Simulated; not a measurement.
# Ho2C3: one candidate of a structure search, part 3 of 3

Where does this trial cell of Ho2C3 go when cell and atoms are let free?

DFT PBE, scalar-relativistic, plane waves, PAW; 4f electrons in the core of a trivalent norm-conserving potential. The steps go on from the part before.

**5. Variant: ecutwfc 25.7 Ry, mp_grid.shift [0.5, 0.5, 0.5]**

input.yaml

```yaml
crystal:
  lattice:
    - [4.0883995966, 0.0, 0.0]
    - [-2.0441997983, 3.5406579115, 0.0]
    - [0.0, 0.0, 5.1529200264]
  atoms:
    - { symbol: Ho, position: [0.6666666667, 0.3333333333, 0.2407533016] }
    - { symbol: Ho, position: [0.3333333333, 0.6666666667, 0.7592466984] }
    - { symbol: C, position: [0.6666666667, 0.3333333333, 0.7198064015] }
    - { symbol: C, position: [0.3333333333, 0.6666666667, 0.2801935985] }
    - { symbol: C, position: [0.0, 0.0, 0.0] }
basis:
  ecutwfc: "25.7 Ry"
kpoints:
  mp_grid: { grid: [12, 12, 8], shift: [0.5, 0.5, 0.5] }
hamiltonian:
  xc: pbe
  pseudopotentials:
    kind: paw
    paw: { Ho: "pseudopotentials/pbe/nc/lanthanide_3plus/Ho.nc.paw" }
scf:
  occupations: { method: gaussian, width: 0.1 }
output:
  forces: true
  eigenvalues: true
  stress: true
```

Started as:

```console
$ dft run input.yaml --threads 1 --pin off --max-ram 2560MiB --backend cpu --events-out ev --progress --plain --runs-dir out
```

The log of the run, shortened:

```text
Warning: basis.ecutwfc = 349.6663132609458 eV is below the records' recommended 680.284656 eV, and the density's cutoff is lower with it unless basis.ecutrho_ratio is high enough to keep the records' density cutoff: compare with a run at a higher cutoff
Warning: crystal.symmetry: narrowed to the stabiliser of the k-point mesh — unitary ops 12 → 4; excluded 8 operations that carry a point of the 12×12×8 mesh (shift [0.5, 0.5, 0.5]) off the mesh (the run samples exactly the mesh kpoints.mp_grid names, as under crystal.symmetry.detect: [...]
Warning: RAYON_NUM_THREADS=1 ignored (pool sized by the plan → 1); use --threads N
[...]
SCF converged after 9 iterations
Free energy (F): -3149.164904 eV
[...]
E sigma→0 (E₀):  -3149.159851 eV
Entropy (-TS):   -0.010105 eV (-2.021 meV/atom)
Fermi energy:    10.356346 eV
[...]
--- Forces (eV/Å), atoms counted from 1 ---
  atom   1  Ho     0.00408864    -0.00236058    -0.02637253
  atom   2  Ho    -0.00408864     0.00236058     0.02637253
  atom   3  C      0.00558125    -0.00322234     0.02949925
  atom   4  C     -0.00558125     0.00322234    -0.02949925
  atom   5  C      0.00000000     0.00000000    -0.00000000
[...]
--- Stress (GPa, compression-positive) ---
        0.219610      -0.029521      -0.012953
       -0.029521       0.185522       0.007478
       -0.012953       0.007478       0.074445
  P = ⅓ Tr σ = 0.1599 GPa (1.599 kbar)
--- Band table (eV; the first three rows and the last of 312) ---
[... band rows left out ...]
[...]
```

Run time: 20 s. Hardware: 1 thread of Arm Neoverse V2, shared host; peak memory 0.49 GiB.

```tsv
run	ending	energy change	pressure (GPa)	gap (eV)	force (eV/Å)	cycles	time
step 4	converged	0	0.0	0.00	0.00	-	2.1 min
variant	converged	+360.8 meV/atom	0.2	0.00	0.03	9	20 s
```

Changing the cutoff and k-point mesh moves the energy by +360.8 meV/atom, and the largest force goes from 0.00 to 0.03 eV/Å. More than one kind of setting changed, and this run alone doesn't tell their shares apart. The log warns that the cutoff is under what these potentials recommend, so the shift holds truncation error. These settings are too coarse to quote as the system's properties.

**6. What came out**

This closing draws on all 3 parts. Changes of volume or cell count from the first structure of part 1.

| quantity | value |
| --- | --- |
| symmetry at the end (tolerance 0.05 Å) | space group P-3m1 (No. 164) |
| conventional cell | a = 4.088 Å, b = 4.088 Å, c = 5.153 Å, α = 90.00°, β = 90.00°, γ = 120.00° |
| volume | 14.92 Å³/atom |
| energy over the elements | +0.93 eV/atom |
| gap on the mesh | none (metal) |

**Reading.** The space group P-3m1 (No. 164) is kept, and the volume per atom shrinks by 11.0 % from the first guess. With a positive formation energy it can't be a ground state. No finished test with a distortion of lower symmetry is shown, so the end may be a saddle point. Spin-orbit coupling is left out for Ho. The lanthanide's 4f electrons sit in the core of its potential, so it is trivalent by construction and shows no f bands or moments.
